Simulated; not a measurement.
# CrCN: one candidate of a structure search, part 3 of 4

The task: take a trial cell of CrCN to zero force and stress.

DFT PBE, scalar-relativistic, plane waves, PAW. Earlier steps stand in the parts before.

### 8 Coarse relaxation (after the kick)

Input file input.yaml:

```yaml
crystal:
  lattice:
    - [3.2853970378, -1.3579468808, 0.0]
    - [3.2853970378, 1.3579468808, 0.0]
    - [-0.4193654195, 0.0, 6.1112555023]
  atoms:
    - { symbol: Cr, position: [0.4132922357, 0.4132922357, 0.2698089334] }
    - { symbol: Cr, position: [0.427209577, 0.427209577, 0.7105960289] }
    - { symbol: C, position: [0.9441847872, 0.9441847872, 0.4982580262] }
    - { symbol: C, position: [0.8000850326, 0.8000850326, 0.0176279252] }
    - { symbol: "N", position: [0.6937154046, 0.6937154046, 0.1971793594] }
    - { symbol: "N", position: [0.7227010515, 0.7227010515, 0.806529727] }
basis:
  ecutwfc: 420
kpoints:
  mp_grid: { grid: [6, 6, 4] }
hamiltonian:
  xc: pbe
scf:
  occupations: { method: gaussian, width: 0.1 }
  lower_state_search: "off"
output:
  forces: true
  stress: true
  eigenvalues: true
relax:
  adjacent_minimum: "off"
  f_tol: 0.04
  max_steps: 70
  cell: { stress_tol: 0.4 }
```

Launch:

```sh
dft run input.yaml --threads 1 --pin off --max-ram 2560MiB --backend cpu --events-out ev --progress --plain --runs-dir out
```

The program printed:

```text
Warning: RAYON_NUM_THREADS=1 ignored (pool sized by the plan → 1); use --threads N
Engine: dft, x86_64-unknown-linux-gnu
Pseudopotentials: kind: paw
Pseudopotential: Cr, paw, valence charge 14, recommended cutoff 420 eV (normal), Cr.paw
Pseudopotential: C, paw, valence charge 4, recommended cutoff 420 eV (normal), C.paw
Pseudopotential: N, paw, valence charge 5, recommended cutoff 420 eV (normal), N.paw
Functional definition: PBE
  parameter kappa = 0.804
  parameter beta = 0.06672455060314922
  exchange = pbe_x(kappa = kappa, mu = beta*pi^2/3)
  correlation = pbe_c(beta = beta)
Crystal: 6 atoms, lattice volume = 54.529 Å³
Basis set: ecut = 420 eV, 1049 PW (Γ), exchange–correlation on 48×48×90 points (8 copies of the dense FFT grid, shifted against one another)
Bands: 29, of which v1, the nominal top of the filled ones, is band 23 counted from 1 (22 counted from 0)
Symmetry: 2 space group operations
Space group: Cm (ITA 8), of the structure as read, at distance tolerance 3.8e-5 Å
k-points: 47 of 144 (time reversal used)
Non-local potential: Cr, projectors of the file, l = 0: 3, l = 1: 2, l = 2: 3, l = 3: 1
Non-local potential: C, projectors of the file, l = 0: 2, l = 1: 2, l = 2: 1
Non-local potential: N, projectors of the file, l = 0: 2, l = 1: 2, l = 2: 1
PAW form: soft (Blöchl's): semilocal exchange-correlation on the pseudo side does not see the compensation charge
PAW one-centre angular grid: Cr, 590 points (default); XC on 64 Gauss nodes
PAW one-centre angular grid: C, 110 points (default); XC on 64 Gauss nodes
PAW one-centre angular grid: N, 110 points (default); XC on 64 Gauss nodes
Initial density: superposition of atomic densities (neutral atoms: chi_scale 0, normalization atom), corrected by the library's trained network
Initial wavefunctions: pseudopotential atomic-orbital guess
Functional: x = pbe(κ = 0.804, μ = 0.2195149727645171), c = pbe(β = 0.06672455060314922)
SCF iter   1: F=—  HF=-8023.389241 eV  |F-HF|=—  |Δ(HF+E_count)|=         —  Δρ=2.51e-2  dr2=3.54e-1  ethr=1.77e-3  ⟨swp⟩=5.8  Hψ=5357  notcnv=0
preconditioner: auto → Kerker (q_TF=auto, 2.652 Å⁻¹)  [metal: Δε(μ)=0.024 eV  Ē_g=8.330 eV  σ=0.100 eV  W_gap=0.13  n_scr=14 (ndim 8)  ℏωp=27.5 eV  f_vac=0.004  D(μ)=2.14/eV (n_scr^D=14)]
SCF iter   2: F=—  HF=-8023.354102 eV  |F-HF|=—  |Δ(HF+E_count)|=   3.51e-2  Δρ=9.72e-3  dr2=5.59e-2  ethr=7.69e-4  ⟨swp⟩=2.0  Hψ=1955  notcnv=0  defer=46
SCF iter   3: F=—  HF=-8023.348091 eV  |F-HF|=—  |Δ(HF+E_count)|=   6.01e-3  Δρ=2.50e-3  dr2=4.18e-3  ethr=1.21e-4  ⟨swp⟩=1.5  Hψ=1534  notcnv=0  defer=46
SCF iter   4: F=—  HF=-8023.347605 eV  |F-HF|=—  |Δ(HF+E_count)|=   4.86e-4  Δρ=6.67e-4  dr2=2.59e-4  ethr=9.09e-6  ⟨swp⟩=2.1  Hψ=1895  notcnv=0  defer=46
SCF iter   5: F=—  HF=-8023.347640 eV  |F-HF|=—  |Δ(HF+E_count)|=   3.52e-5  Δρ=2.74e-4  dr2=4.68e-5  ethr=5.63e-7  ⟨swp⟩=2.0  Hψ=1986  notcnv=0  defer=46
SCF iter   6: F=—  HF=-8023.347634 eV  |F-HF|=—  |Δ(HF+E_count)|=   6.25e-6  Δρ=8.44e-5  dr2=4.46e-6  ethr=1.02e-7  ⟨swp⟩=2.0  Hψ=1936  notcnv=0  defer=46
SCF iter   7: F=—  HF=-8023.347637 eV  |F-HF|=—  |Δ(HF+E_count)|=   3.07e-6  Δρ=3.82e-5  dr2=1.02e-6  ethr=9.69e-9  ⟨swp⟩=2.0  Hψ=1923  notcnv=0  defer=46
SCF iter   8: F=—  HF=-8023.347637 eV  |F-HF|=—  |Δ(HF+E_count)|=   2.62e-7  Δρ=1.20e-5  dr2=1.15e-7  ethr=2.22e-9  ⟨swp⟩=2.0  Hψ=1899  notcnv=0  defer=46
SCF iter   9: F=-8023.347637 eV  HF=-8023.347637 eV  |F-HF|=1.35e-8  |Δ(HF+E_count)|=   2.11e-8  Δρ=4.67e-6  dr2=2.13e-8  ethr=2.17e-10  ⟨swp⟩=8.0  Hψ=4833  notcnv=0
SCF 1 converged in 9 iterations: F = -8023.347637 eV  dr2 = 2.13e-8
relax step   1: F+E_penalty+E_count = -8023.34763709 eV  Δ(F+E_penalty+E_count) = +0.000e0 eV  max|allowed force component| = 5.308e-2 eV/Å  Δτ_max = 0.0000 Å  P = -0.004 GPa  Ω = 54.529 Å³  (9 SCF iters, dr2 threshold 1.00e-7 eV, accepted)
Crystal: 6 atoms, lattice volume = 54.540 Å³
Initial density: handed on by an earlier stage of this run
Initial wavefunctions: those handed on with the density
iter 1 solved again at ethr=1.42e-7 eV; its pass at ethr=3.10e-3 eV (dr2=6.54e-5 eV) is discarded
SCF iter   1: F=—  HF=-8023.347843 eV  |F-HF|=—  |Δ(HF+E_count)|=         —  Δρ=3.73e-4  dr2=6.13e-5  ethr=1.42e-7  ⟨swp⟩=2.1  Hψ=6524  notcnv=0
preconditioner: auto → Kerker (q_TF=auto, 2.652 Å⁻¹)  [metal: Δε(μ)=0.021 eV  Ē_g=8.225 eV  σ=0.100 eV  W_gap=0.12  n_scr=14 (ndim 8)  ℏωp=27.5 eV  f_vac=0.003  D(μ)=2.35/eV (n_scr^D=24)]
SCF iter   2: F=—  HF=-8023.347829 eV  |F-HF|=—  |Δ(HF+E_count)|=   1.40e-5  Δρ=1.89e-4  dr2=1.66e-5  ethr=1.33e-7  ⟨swp⟩=1.1  Hψ=1367  notcnv=0
SCF iter   3: F=—  HF=-8023.347826 eV  |F-HF|=—  |Δ(HF+E_count)|=   2.76e-6  Δρ=4.13e-5  dr2=1.30e-6  ethr=3.61e-8  ⟨swp⟩=2.5  Hψ=1961  notcnv=0
iter 4 did not close the SCF: its close was put off for the readings that it lacked (scf_convergence_deferred on its scf_iter line)
SCF iter   4: F=-8023.347826 eV  HF=-8023.347826 eV  |F-HF|=4.20e-8  |Δ(HF+E_count)|=   2.19e-7  Δρ=1.26e-5  dr2=1.01e-7  ethr=2.82e-9  ⟨swp⟩=2.2  Hψ=1899  notcnv=0
iter 5 did not close the SCF: its close was put off for the readings that it lacked (scf_convergence_deferred on its scf_iter line)
SCF iter   5: F=-8023.347826 eV  HF=-8023.347826 eV  |F-HF|=3.81e-9  |Δ(HF+E_count)|=   7.60e-9  Δρ=3.80e-6  dr2=8.28e-9  ethr=2.20e-10  ⟨swp⟩=2.0  Hψ=1935  notcnv=0
SCF iter   6: F=-8023.347826 eV  HF=-8023.347826 eV  |F-HF|=9.07e-10  |Δ(HF+E_count)|=  3.97e-10  Δρ=1.57e-6  dr2=1.70e-9  ethr=1.80e-11  ⟨swp⟩=1.6  Hψ=3990  notcnv=0
SCF 2 converged in 6 iterations: F = -8023.347826 eV  dr2 = 1.70e-9
relax step   2: F+E_penalty+E_count = -8023.34782579 eV  Δ(F+E_penalty+E_count) = -1.887e-4 eV  max|allowed force component| = 3.811e-2 eV/Å  Δτ_max = 0.0018 Å  P = -0.018 GPa  Ω = 54.540 Å³  energy of the carried Pulay correction = -3.730e-5 eV  (6 SCF iters, dr2 threshold 1.76e-7 eV, accepted)
Initial wavefunctions: pseudopotential atomic-orbital guess (no wavefunctions were taken with the density)
iter 1 solved again at ethr=1.10e-7 eV; its pass at ethr=3.10e-3 eV (dr2=5.05e-5 eV) is discarded
SCF iter   1: F=—  HF=-8023.347847 eV  |F-HF|=—  |Δ(HF+E_count)|=         —  Δρ=4.43e-5  dr2=2.49e-8  ethr=1.10e-7  ⟨swp⟩=3.7  Hψ=8937  notcnv=0
preconditioner: auto → Kerker (q_TF=auto, 2.652 Å⁻¹)  [metal: Δε(μ)=0.021 eV  Ē_g=8.226 eV  σ=0.100 eV  W_gap=0.12  n_scr=14 (ndim 8)  ℏωp=27.5 eV  f_vac=0.003  D(μ)=2.35/eV (n_scr^D=24)]
SCF iter   2: F=—  HF=-8023.347844 eV  |F-HF|=—  |Δ(HF+E_count)|=   3.34e-6  Δρ=2.25e-5  dr2=6.63e-9  ethr=5.42e-11  ⟨swp⟩=2.9  Hψ=2644  notcnv=0
iter 3 did not close the SCF: its close was put off for the readings that it lacked (scf_convergence_deferred on its scf_iter line)
SCF iter   3: F=-8023.347846 eV  HF=-8023.347846 eV  |F-HF|=3.17e-9  |Δ(HF+E_count)|=   1.94e-6  Δρ=1.16e-6  dr2=3.18e-10  ethr=1.44e-11  ⟨swp⟩=1.5  Hψ=1609  notcnv=0
iter 4 did not close the SCF: its close was put off for the readings that it lacked (scf_convergence_deferred on its scf_iter line)
SCF iter   4: F=-8023.347846 eV  HF=-8023.347846 eV  |F-HF|=7.28e-12  |Δ(HF+E_count)|=   3.29e-9  Δρ=3.37e-7  dr2=1.04e-10  ethr=1.00e-12  ⟨swp⟩=1.6  Hψ=1531  notcnv=0
iter 5 did not close the SCF: its close was put off for the readings that it lacked (scf_convergence_deferred on its scf_iter line)
SCF iter   5: F=-8023.347846 eV  HF=-8023.347846 eV  |F-HF|=5.46e-12  |Δ(HF+E_count)|=  6.37e-11  Δρ=1.13e-7  dr2=1.50e-11  ethr=1.00e-12  ⟨swp⟩=1.0  Hψ=1363  notcnv=0
iter 6 did not close the SCF: its close was put off for the readings that it lacked (scf_convergence_deferred on its scf_iter line)
SCF iter   6: F=-8023.347846 eV  HF=-8023.347846 eV  |F-HF|=0.00e0  |Δ(HF+E_count)|=    0.00e0  Δρ=8.12e-8  dr2=2.08e-12  ethr=1.00e-12  ⟨swp⟩=1.0  Hψ=1363  notcnv=0
SCF iter   7: F=-8023.347846 eV  HF=-8023.347846 eV  |F-HF|=2.73e-12  |Δ(HF+E_count)|=  1.82e-12  Δρ=2.72e-8  dr2=2.95e-13  ethr=1.00e-12  ⟨swp⟩=1.3  Hψ=2927  notcnv=0
SCF 3 converged in 7 iterations: F = -8023.347846 eV  dr2 = 2.95e-13
relax step   3: F+E_penalty+E_count = -8023.34784563 eV  Δ(F+E_penalty+E_count) = -1.984e-5 eV  max|allowed force component| = 3.812e-2 eV/Å  Δτ_max = 0.0000 Å  P = -0.017 GPa  Ω = 54.540 Å³  stress off target by 2.12e-1 GPa  SCF on the basis re-selected at this cell (its energy is not comparable with the rows above)  (7 SCF iters)
basis re-selected at this cell: Δ(F+E_penalty+E_count) = -1.984e-5 eV, ΔP = +0.001 GPa vs the last step (what re-selecting the basis moved, of the pressure what is left beyond the Pulay correction that the steps carried, after the strain that the cell walked since its last selection, with what the two solves' SCF thresholds leave and, on support functions, any second-order correction that the steps lacked; it is no measure of the basis error at this ecutwfc). This SCF's stress stands 2.12e-1 GPa from its target on what of the cell is left free (relax.cell.stress_tol is 4.00e-1 GPa) and its largest allowed force component is 3.81e-2 eV/Å (relax.f_tol is 4.00e-2 eV/Å): within both
SCF converged after 7 iterations
Free energy (F): -8023.347846 eV
Harris-Foulkes:  -8023.347846 eV  (|F-HF|=2.73e-12)
Internal energy: -8023.336087 eV  (E = F + TS)
E sigma→0 (E₀):  -8023.341966 eV
Entropy (-TS):   -0.011759 eV (-1.960 meV/atom)
Fermi energy:    13.036749 eV
--- Per-component energies (eV) ---
  E_band       = -412.268882
  E_kinetic    = 1125.320599
  E_local      = -3786.076410  (includes V_loc(G=0)·N_el)
  E_nonlocal   = 301.960224
  E_hartree    = 1550.030452
  E_xc         = -494.643573
  E_vxc        = -627.022060  (∫ρ·V_xc dr)
  E_paw        = -2840.581245  (= ΣΔE_a)
  E_vpaw       = -526.513134  (= ΣTr[D̂ρ^β])
  E_aug_tail   = 0.001017  (compensation charges beyond the density's cutoff)
  E_ewald      = -3879.347150
  E_smearing   = -0.011759  (= −TS)
  E_closure    = -0.000000  (closes the sum)
  Σ components = -8023.347846   (vs F -8023.347846, Δ=0.00e0)
--- Forces (eV/Å), atoms counted from 1 ---
  atom   1  Cr     0.00094860     0.00000000    -0.00533156
  atom   2  Cr    -0.00622564     0.00000000    -0.03811657
  atom   3  C     -0.01825463    -0.00000000     0.01303224
  atom   4  C      0.00143472     0.00000000     0.01663291
  atom   5  N     -0.00159488     0.00000000     0.01259100
  atom   6  N      0.02369159     0.00000000     0.00119190
  max |Σ_I F_I| component: 2.46e-7 eV/Å
--- Stress (GPa, compression-positive) ---
        0.185179       0.000000      -0.082002
        0.000000      -0.041459       0.000000
       -0.082002       0.000000      -0.195216
  P = ⅓ Tr σ = -0.0172 GPa (-0.172 kbar)
--- Band table (eV; the first three rows and the last of 47) ---
  k-point 0: bands = ["-59.1881", "-59.1666", "-30.7209", "-30.6595", "-30.5393", "-30.4646", "-30.3593", "-30.2992", "-7.0093", "-4.3545", "0.9520", "3.8689", "5.3917", "7.0064", "7.2611", "7.8671", "9.6385", "9.6477", "10.1785", "10.2887", "11.4139", "11.7637", "12.9561", "13.4979", "13.9032", "14.1480", "14.9965", "16.0259", "16.4396"]
  k-point 1: bands = ["-59.1879", "-59.1669", "-30.7180", "-30.6607", "-30.5374", "-30.4645", "-30.3631", "-30.2992", "-6.9874", "-4.4227", "1.2107", "3.6751", "5.3199", "6.2148", "7.9281", "8.3393", "9.5105", "9.6835", "10.1792", "10.3194", "10.9091", "11.9766", "12.8284", "13.3817", "14.2177", "14.2350", "15.1408", "15.9081", "16.3410"]
  k-point 2: bands = ["-59.1876", "-59.1672", "-30.7149", "-30.6620", "-30.5355", "-30.4645", "-30.3670", "-30.2993", "-6.9647", "-4.4898", "1.5362", "3.3775", "5.2880", "5.8928", "7.9980", "9.1242", "9.3728", "9.7912", "10.0160", "10.3444", "10.4548", "12.0513", "12.7381", "13.2850", "14.3243", "14.5387", "15.3381", "15.7440", "16.2409"]
  k-point 46: bands = ["-59.1857", "-59.1653", "-30.7399", "-30.6890", "-30.5501", "-30.4687", "-30.3688", "-30.3029", "-6.5963", "-4.0540", "1.8313", "3.4132", "4.9562", "5.2835", "7.8026", "8.3163", "9.0571", "9.6475", "10.3166", "10.7735", "11.1668", "11.8445", "12.9048", "13.1860", "13.7456", "13.7802", "13.9119", "14.9292", "15.5464"]
--- Relaxed structure (2 steps of the walk, 2 accepted, 1 SCFs on fresh bases) ---
  F+E_penalty+E_count = -8023.34784563 eV   max|allowed force component| = 3.812e-2 eV/Å   (the final SCF, on the basis selected at the relaxed cell)
  cell:  # Å, volume = 54.5399 Å³
    - [3.2863745166719216, -1.358357433690684, -0.0018525317165400648]
    - [3.2863745166719216, 1.358357433690684, -0.0018525317165400648]
    - [-0.422936134195391, 0.0, 6.108998683903229]
  atoms:
    - { symbol: Cr, position: [0.41342573693518786, 0.41342573693518786, 0.2698328165387387] }
    - { symbol: Cr, position: [0.4271076673744554, 0.4271076673744554, 0.7104625337672466] }
    - { symbol: C, position: [0.9439073115195916, 0.9439073115195916, 0.4982777853763654] }
    - { symbol: C, position: [0.8001250005937753, 0.8001250005937753, 0.017713412055508047] }
    - { symbol: N, position: [0.6938357021988629, 0.6938357021988629, 0.19728761233536493] }
    - { symbol: N, position: [0.7227866699781269, 0.7227866699781269, 0.8064258400267768] }
```

Wall time 36 s (1 thread of Intel Xeon at 2.50GHz (Skylake/Cascade Lake), shared host); peak memory 0.38 GiB.

Relaxation path:

| step | energy from step 1 (eV/cell) | largest force component (eV/Å) | pressure (GPa) | volume (Å³) |
| --- | --- | --- | --- | --- |
| 1 | 0.0000 | 0.0531 | 0.00 | 54.53 |
| 2 | -0.0002 | 0.0381 | -0.02 | 54.54 |
| 3 | -0.0002 | 0.0381 | -0.02 | 54.54 |

Step 1 is the start. Step 3 repeats the geometry before it on a plane-wave basis chosen anew for that cell, so its energy need not be comparable with the rows above.

Lengths and angles in the start's conventional setting:

|  | before | after | change |
| --- | --- | --- | --- |
| a (Å) | 6.571 | 6.573 | 0.0 % |
| b (Å) | 2.716 | 2.717 | 0.0 % |
| c (Å) | 6.126 | 6.124 | 0.0 % |
| β (°) | 93.93 | 93.99 | +0.1 % |
| volume (Å³/atom) | 9.09 | 9.09 | 0.0 % |
| shortest distance (Å) | 1.343 | 1.343 | 0.0 % |
| space group (0.01 Å) | Cm | Cm | same |

Forces and stress were held to the start's 2 operations: a distortion of lower symmetry was not tested.

### 9 Spin check on a coarse mesh (after the kick)

Input file input.yaml:

```yaml
crystal:
  lattice:
    - [3.2863750388, -1.3583574337, 0.0]
    - [3.2863750388, 1.3583574337, 0.0]
    - [-0.4263797135, 0.0, 6.1087593039]
  atoms:
    - { symbol: Cr, position: [0.5865742631, 0.5865742631, 0.7301671835], spin: 3.0 }
    - { symbol: Cr, position: [0.5728923326, 0.5728923326, 0.2895374662], spin: 3.0 }
    - { symbol: C, position: [0.0560926885, 0.0560926885, 0.5017222146] }
    - { symbol: C, position: [0.1998749994, 0.1998749994, 0.9822865879] }
    - { symbol: "N", position: [0.3061642978, 0.3061642978, 0.8027123877] }
    - { symbol: "N", position: [0.27721333, 0.27721333, 0.19357416] }
basis:
  ecutwfc: 420
kpoints:
  mp_grid: { grid: [6, 6, 4] }
hamiltonian:
  xc: pbe
scf:
  occupations: { method: gaussian, width: 0.1 }
  lower_state_search: "off"
output:
  forces: true
  stress: true
  eigenvalues: true
  populations: true
magnetization:
  spin_polarized: true
```

Launch:

```sh
dft run input.yaml --threads 1 --pin off --max-ram 2560MiB --backend cpu --events-out ev --progress --plain --runs-dir out
```

The program printed (excerpt; [...] marks lines left out):

```text
[...]
SCF converged after 24 iterations
Magnetization: 0.3343 μB (23.1671 up, 22.8329 down)
Absolute magnetization: 0.5345 μB (∫|ρ↑−ρ↓|, with the PAW one-centre terms)
Spin contamination: 0.0267 ħ² per cell (⟨S²⟩ above its minimum at these occupations)
[...]
        0.000000       0.105552       0.000000
        0.050241       0.000000       0.489755
  P = ⅓ Tr σ = 0.2413 GPa (2.413 kbar)
--- Band table (eV; the first three rows and the last of 94) ---
[...]
--- Löwdin populations: 6 sites ---
  site symbol       q [e]    m [muB]
     0     Cr     13.2749     0.3783
     1     Cr     13.2410     0.0527
     2      C      4.4390    -0.0469
     3      C      4.0805    -0.0060
     4      N      5.3538    -0.0292
     5      N      5.4080    -0.0166
  spilling = 0.004408 (of n_electrons = 46.000000)
```

Run time: 60 s. Hardware: 1 thread of Intel Xeon at 2.50GHz (Skylake/Cascade Lake), shared host; peak memory 0.42 GiB.

By site:

| atom | moment in the atom's sphere (μB) | Löwdin electrons |
| --- | --- | --- |
| Cr1 | 0.30 | 13.27 |
| Cr2 | 0.04 | 13.24 |
| C3 | -0.03 | 4.44 |
| C4 | 0.00 | 4.08 |
| N5 | -0.02 | 5.35 |
| N6 | -0.01 | 5.41 |

The Löwdin counts miss 0.20 of the 46 electrons, which the atomic orbitals do not span, so they are no charges.

The same cell is solved with trial moments on Cr. The largest site moment that stays is 0.30 μB and the cell's total 0.33 μB. The workflow keeps spin only above 0.25 μB on a site, so spin is kept from here on.

(Part 3 of 4 ends here.)
